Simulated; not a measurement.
# MnGa4: magnetic states, part 2 of 2

This session on MnGa4 sets out to test the held total moment.

DFT PBEsol, scalar-relativistic, plane waves, PAW. Earlier steps stand in the parts before.

## 7. Held total moment: 2.5 μB

File input.yaml:

```yaml
crystal:
  lattice:
    - [-2.77186439, 2.77186439, 2.77186439]
    - [2.77186439, -2.77186439, 2.77186439]
    - [2.77186439, 2.77186439, -2.77186439]
  atoms:
    - { symbol: Mn, position: [0.0, 0.0, 0.0] }
    - { symbol: Ga, position: [0.0, 0.0, 0.5] }
    - { symbol: Ga, position: [0.0, 0.5, 0.0] }
    - { symbol: Ga, position: [0.5, 0.0, 0.0] }
    - { symbol: Ga, position: [0.5, 0.5, 0.5] }
basis:
  ecutwfc: 420
kpoints:
  mp_grid: { grid: [10, 10, 10] }
hamiltonian:
  xc: pbesol
scf:
  occupations: { method: gaussian, width: 0.1 }
  lower_state_search: "off"
output:
  forces: true
  stress: true
  eigenvalues: true
magnetization:
  spin_polarized: true
  initial_magnetization: 2.5
  spin_locking: { lock_magnetization: hard }
```

Command:

```
dft run input.yaml --threads 1 --pin off --max-ram 2560MiB --backend cpu --events-out ev --progress --plain --runs-dir out
```

The log of the run, shortened:

```text
Warning: output.stress: scf.convergence.dr2_threshold = 1e-7 eV (the SCF's general default) is looser than the 5e-10 eV advised for a printed stress (1e-10 eV for each atom of the cell: 5). What an SCF threshold leaves in a stress goes as its square root, and in the free energy as the [...]
Warning: RAYON_NUM_THREADS=1 ignored (pool sized by the plan → 1); use --threads N
[...]
Pseudopotentials: kind: paw
Pseudopotential: Mn, paw, valence charge 15, recommended cutoff 420 eV (normal), Mn.paw
Pseudopotential: Ga, paw, valence charge 13, recommended cutoff 420 eV (normal), Ga.paw
Functional definition: PBEsol
[...]
Crystal: 5 atoms, lattice volume = 85.188 Å³
Basis set: ecut = 420 eV, 1601 PW (Γ), exchange–correlation on 72×72×72 points (8 copies of the dense FFT grid, shifted against one another)
Bands: 42, of which v1, the nominal top of the filled ones, is band 34 counted from 1 (33 counted from 0)
Symmetry: 48 space group operations
Space group: Im-3m (ITA 229), of the structure as read, at distance tolerance 4.4e-5 Å
[...]
Magnetization: 2.5000 μB (34.7500 up, 32.2500 down)
Absolute magnetization: 2.5858 μB (∫|ρ↑−ρ↓|, with the PAW one-centre terms)
Spin contamination: 0.0802 ħ² per cell (⟨S²⟩ above its minimum at these occupations)
Per-site moments (μB) at R_I (Å): [(1.9686732650040468, 0.990208303254001), (0.013495139961283483, 0.990208303254001), (0.013495139961283079, 0.990208303254001), (0.013495139961283618, 0.990208303254001), (0.013495139961282978, 0.990208303254001)]
Free energy (F): -18841.660169 eV
[...]
E sigma→0 (E₀):  -18841.653331 eV
Entropy (-TS):   -0.013678 eV (-2.736 meV/atom)
Fermi energy:    10.635778 (↑ 11.245743, ↓ 10.025813) eV
[...]
--- Forces (eV/Å), atoms counted from 1 ---
  atom   1  Mn    -0.00000000     0.00000000     0.00000000
  atom   2  Ga     0.00000000     0.00000000    -0.00000000
  atom   3  Ga     0.00000000    -0.00000000    -0.00000000
  atom   4  Ga     0.00000000    -0.00000000    -0.00000000
  atom   5  Ga     0.00000000     0.00000000     0.00000000
[...]
--- Stress (GPa, compression-positive) ---
        2.872982      -0.000000       0.000000
       -0.000000       2.872982       0.000000
       -0.000000       0.000000       2.872982
  P = ⅓ Tr σ = 2.8730 GPa (28.730 kbar)
--- Band table (eV; the first three rows and the last of 94) ---
[...]
```

Run time: 34 s. Hardware: 1 thread of Intel Xeon Platinum 8375C at 2.90GHz (Ice Lake), shared host; peak memory 0.56 GiB.

Result: -3768.3307 eV/atom at zero smearing, pressure 2.87 GPa and no gap on the mesh. Site moments in spheres: Mn +1.97 μB; cell moment 2.50 μB.

## 8. Held total moment: 3.12 μB

Edit input.yaml of step 7 so:

```diff
@@ -26,3 +26,3 @@
   spin_polarized: true
-  initial_magnetization: 2.5
+  initial_magnetization: 3.12
   spin_locking: { lock_magnetization: hard }
```

Command:

```
dft run input.yaml --threads 1 --pin off --max-ram 2560MiB --backend cpu --events-out ev --progress --plain --runs-dir out
```

The log of the run, shortened:

```text
Warning: output.stress: scf.convergence.dr2_threshold = 1e-7 eV (the SCF's general default) is looser than the 5e-10 eV advised for a printed stress (1e-10 eV for each atom of the cell: 5). What an SCF threshold leaves in a stress goes as its square root, and in the free energy as the [...]
Warning: RAYON_NUM_THREADS=1 ignored (pool sized by the plan → 1); use --threads N
[...]
[... 4 set-up lines as earlier in the session ...]
[...]
Crystal: 5 atoms, lattice volume = 85.188 Å³
Basis set: ecut = 420 eV, 1601 PW (Γ), exchange–correlation on 72×72×72 points (8 copies of the dense FFT grid, shifted against one another)
Bands: 43, of which v1, the nominal top of the filled ones, is band 34 counted from 1 (33 counted from 0)
[... 2 set-up lines as earlier in the session ...]
[...]
Magnetization: 3.1200 μB (35.0600 up, 31.9400 down)
Absolute magnetization: 3.1568 μB (∫|ρ↑−ρ↓|, with the PAW one-centre terms)
Spin contamination: 0.0653 ħ² per cell (⟨S²⟩ above its minimum at these occupations)
Per-site moments (μB) at R_I (Å): [(2.274082399014697, 0.990208303254001), (0.03424175930786635, 0.990208303254001), (0.034241759307866396, 0.990208303254001), (0.03424175930786608, 0.990208303254001), (0.034241759307866326, 0.990208303254001)]
Free energy (F): -18841.236057 eV
[...]
E sigma→0 (E₀):  -18841.227701 eV
Entropy (-TS):   -0.016712 eV (-3.342 meV/atom)
Fermi energy:    10.604269 (↑ 11.358302, ↓ 9.850235) eV
[...]
--- Forces (eV/Å), atoms counted from 1 ---
  atom   1  Mn    -0.00000000     0.00000000     0.00000000
  atom   2  Ga     0.00000000     0.00000000    -0.00000000
  atom   3  Ga     0.00000000    -0.00000000     0.00000000
  atom   4  Ga     0.00000000    -0.00000000    -0.00000000
  atom   5  Ga     0.00000000     0.00000000     0.00000000
[...]
--- Stress (GPa, compression-positive) ---
        4.754301       0.000000       0.000000
       -0.000000       4.754301       0.000000
        0.000000       0.000000       4.754301
  P = ⅓ Tr σ = 4.7543 GPa (47.543 kbar)
--- Band table (eV; the first three rows and the last of 94) ---
[...]
```

Run time: 28 s. Hardware: 1 thread of Intel Xeon Platinum 8375C at 2.90GHz (Ice Lake), shared host; peak memory 0.59 GiB.

Result: -3768.2455 eV/atom at zero smearing, pressure 4.75 GPa and no gap on the mesh. Site moments in spheres: Mn +2.27 μB; cell moment 3.12 μB.

## 9. Held total moment: 3.75 μB

Edit input.yaml of step 8 so:

```diff
@@ -26,3 +26,3 @@
   spin_polarized: true
-  initial_magnetization: 3.12
+  initial_magnetization: 3.75
   spin_locking: { lock_magnetization: hard }
```

Command:

```
dft run input.yaml --threads 1 --pin off --max-ram 2560MiB --backend cpu --events-out ev --progress --plain --runs-dir out
```

The log of the run, shortened:

```text
Warning: output.stress: scf.convergence.dr2_threshold = 1e-7 eV (the SCF's general default) is looser than the 5e-10 eV advised for a printed stress (1e-10 eV for each atom of the cell: 5). What an SCF threshold leaves in a stress goes as its square root, and in the free energy as the [...]
Warning: RAYON_NUM_THREADS=1 ignored (pool sized by the plan → 1); use --threads N
[...]
[... 4 set-up lines as earlier in the session ...]
[...]
Crystal: 5 atoms, lattice volume = 85.188 Å³
Basis set: ecut = 420 eV, 1601 PW (Γ), exchange–correlation on 72×72×72 points (8 copies of the dense FFT grid, shifted against one another)
Bands: 43, of which v1, the nominal top of the filled ones, is band 34 counted from 1 (33 counted from 0)
[... 2 set-up lines as earlier in the session ...]
[...]
Magnetization: 3.7500 μB (35.3750 up, 31.6250 down)
Absolute magnetization: 3.7537 μB (∫|ρ↑−ρ↓|, with the PAW one-centre terms)
Spin contamination: 0.0568 ħ² per cell (⟨S²⟩ above its minimum at these occupations)
Per-site moments (μB) at R_I (Å): [(2.572364821930903, 0.990208303254001), (0.059074499822391636, 0.990208303254001), (0.059074499822391345, 0.990208303254001), (0.05907449982239177, 0.990208303254001), (0.05907449982239074, 0.990208303254001)]
Free energy (F): -18840.722260 eV
[...]
E sigma→0 (E₀):  -18840.711280 eV
Entropy (-TS):   -0.021959 eV (-4.392 meV/atom)
Fermi energy:    10.651116 (↑ 11.544228, ↓ 9.758005) eV
[...]
--- Forces (eV/Å), atoms counted from 1 ---
  atom   1  Mn    -0.00000000     0.00000000    -0.00000000
  atom   2  Ga     0.00000000     0.00000000     0.00000000
  atom   3  Ga     0.00000000    -0.00000000     0.00000000
  atom   4  Ga     0.00000000    -0.00000000    -0.00000000
  atom   5  Ga     0.00000000     0.00000000     0.00000000
[...]
--- Stress (GPa, compression-positive) ---
        6.691094      -0.000000       0.000000
       -0.000000       6.691094       0.000000
       -0.000000       0.000000       6.691094
  P = ⅓ Tr σ = 6.6911 GPa (66.911 kbar)
--- Band table (eV; the first three rows and the last of 94) ---
[...]
```

It took 26 s on 1 thread of Intel Xeon Platinum 8375C at 2.90GHz (Ice Lake), shared host; peak memory 0.6 GiB.

Read-out: -3768.1423 eV/atom at zero smearing, pressure 6.69 GPa and no gap on the mesh. Site moments in spheres: Mn +2.57, Ga +0.06 (×4) μB; cell moment 3.75 μB.

## 10. Held total moment set to 4.38 μB

Edit input.yaml of step 9 so:

```diff
@@ -26,3 +26,3 @@
   spin_polarized: true
-  initial_magnetization: 3.75
+  initial_magnetization: 4.38
   spin_locking: { lock_magnetization: hard }
```

Command:

```
dft run input.yaml --threads 1 --pin off --max-ram 2560MiB --backend cpu --events-out ev --progress --plain --runs-dir out
```

The log of the run, shortened:

```text
[...]
SCF converged after 13 iterations
Stability checked in part: among states of this total moment the steps that led to this state did not find it unstable. No probe was made; neither looks for a lower state of another moment (fixed_total_moment; see scf.lower_state_search)
Magnetization: 4.3800 μB (35.6900 up, 31.3100 down)
Absolute magnetization: 4.3800 μB (∫|ρ↑−ρ↓|, with the PAW one-centre terms)
Spin contamination: 0.0486 ħ² per cell (⟨S²⟩ above its minimum at these occupations)
Per-site moments (μB) at R_I (Å): [(2.839432010737973, 0.990208303254001), (0.08675384363607692, 0.990208303254001), (0.08675384363607733, 0.990208303254001), (0.08675384363607852, 0.990208303254001), (0.08675384363607692, 0.990208303254001)]
Free energy (F): -18840.121834 eV
[...]
E sigma→0 (E₀):  -18840.110297 eV
Entropy (-TS):   -0.023073 eV (-4.615 meV/atom)
Fermi energy:    10.710071 (↑ 11.725763, ↓ 9.694379) eV
[...]
--- Forces (eV/Å), atoms counted from 1 ---
  atom   1  Mn    -0.00000000     0.00000000     0.00000000
  atom   2  Ga     0.00000000     0.00000000    -0.00000000
  atom   3  Ga     0.00000000    -0.00000000     0.00000000
  atom   4  Ga     0.00000000    -0.00000000    -0.00000000
  atom   5  Ga     0.00000000    -0.00000000     0.00000000
[...]
--- Stress (GPa, compression-positive) ---
        8.749018      -0.000000      -0.000000
       -0.000000       8.749018       0.000000
       -0.000000       0.000000       8.749018
  P = ⅓ Tr σ = 8.7490 GPa (87.490 kbar)
--- Band table (eV; the first three rows and the last of 94) ---
[...]
```

Wall time 27 s (1 thread of Intel Xeon Platinum 8375C at 2.90GHz (Ice Lake), shared host); peak memory 0.59 GiB.

This run gives -3768.0221 eV/atom at zero smearing, pressure 8.75 GPa and no gap on the mesh. Site moments in spheres: Mn +2.84, Ga +0.09 (×4) μB; cell moment 4.38 μB.

## 11. Held total moment: 5 μB

Edit input.yaml of step 10 so:

```diff
@@ -26,3 +26,3 @@
   spin_polarized: true
-  initial_magnetization: 4.38
+  initial_magnetization: 5.0
   spin_locking: { lock_magnetization: hard }
```

Command:

```
dft run input.yaml --threads 1 --pin off --max-ram 2560MiB --backend cpu --events-out ev --progress --plain --runs-dir out
```

The log of the run, shortened:

```text
[...]
SCF converged after 12 iterations
Stability checked in part: among states of this total moment the steps that led to this state did not find it unstable. No probe was made; neither looks for a lower state of another moment (fixed_total_moment; see scf.lower_state_search)
Magnetization: 5.0000 μB (36.0000 up, 31.0000 down)
Absolute magnetization: 5.0000 μB (∫|ρ↑−ρ↓|, with the PAW one-centre terms)
Spin contamination: 0.0381 ħ² per cell (⟨S²⟩ above its minimum at these occupations)
Per-site moments (μB) at R_I (Å): [(3.0928720187575203, 0.990208303254001), (0.11926073593513127, 0.990208303254001), (0.11926073593513004, 0.990208303254001), (0.11926073593513074, 0.990208303254001), (0.11926073593512994, 0.990208303254001)]
Free energy (F): -18839.449529 eV
[...]
E sigma→0 (E₀):  -18839.438352 eV
Entropy (-TS):   -0.022354 eV (-4.471 meV/atom)
Fermi energy:    10.804954 (↑ 11.962767, ↓ 9.647142) eV
[...]
--- Forces (eV/Å), atoms counted from 1 ---
  atom   1  Mn    -0.00000000     0.00000000     0.00000000
  atom   2  Ga     0.00000000    -0.00000000    -0.00000000
  atom   3  Ga     0.00000000    -0.00000000     0.00000000
  atom   4  Ga     0.00000000    -0.00000000     0.00000000
  atom   5  Ga     0.00000000    -0.00000000     0.00000000
[...]
--- Stress (GPa, compression-positive) ---
       11.544356       0.000000       0.000000
       -0.000000      11.544356      -0.000000
       -0.000000       0.000000      11.544356
  P = ⅓ Tr σ = 11.5444 GPa (115.444 kbar)
--- Band table (eV; the first three rows and the last of 94) ---
[...]
```

Run time: 29 s. Hardware: 1 thread of Intel Xeon Platinum 8375C at 2.90GHz (Ice Lake), shared host; peak memory 0.59 GiB.

This run gives -3767.8877 eV/atom at zero smearing, pressure 11.54 GPa and no gap on the mesh. Site moments in spheres: Mn +3.09, Ga +0.12 (×4) μB; cell moment 5.00 μB.

## 12. The sweep of the held total moment side by side

The total moment of the cell is held at each value, at fixed atoms.

```tsv
held moment (μB/cell)	energy above the lowest (meV/atom)	pressure (GPa)
0.00	4.92	-2.1
0.62	0.00	-1.8
1.25	35.7	-0.8
1.88	103	0.9
2.50	172	2.9
3.12	257	4.8
3.75	360	6.7
4.38	480	8.7
5.00	615	11.5
```

## 13. What came out

What follows sums up all 2 parts.

```
                    quantity         value
held moment of lowest energy  0.62 μB/cell
```

The energy is lowest at 0.62 μB per cell on this grid, 4.92 meV/atom under the state without net moment. The pressure climbs by 13.6 GPa from the first to the last point: a larger moment wants a larger cell.
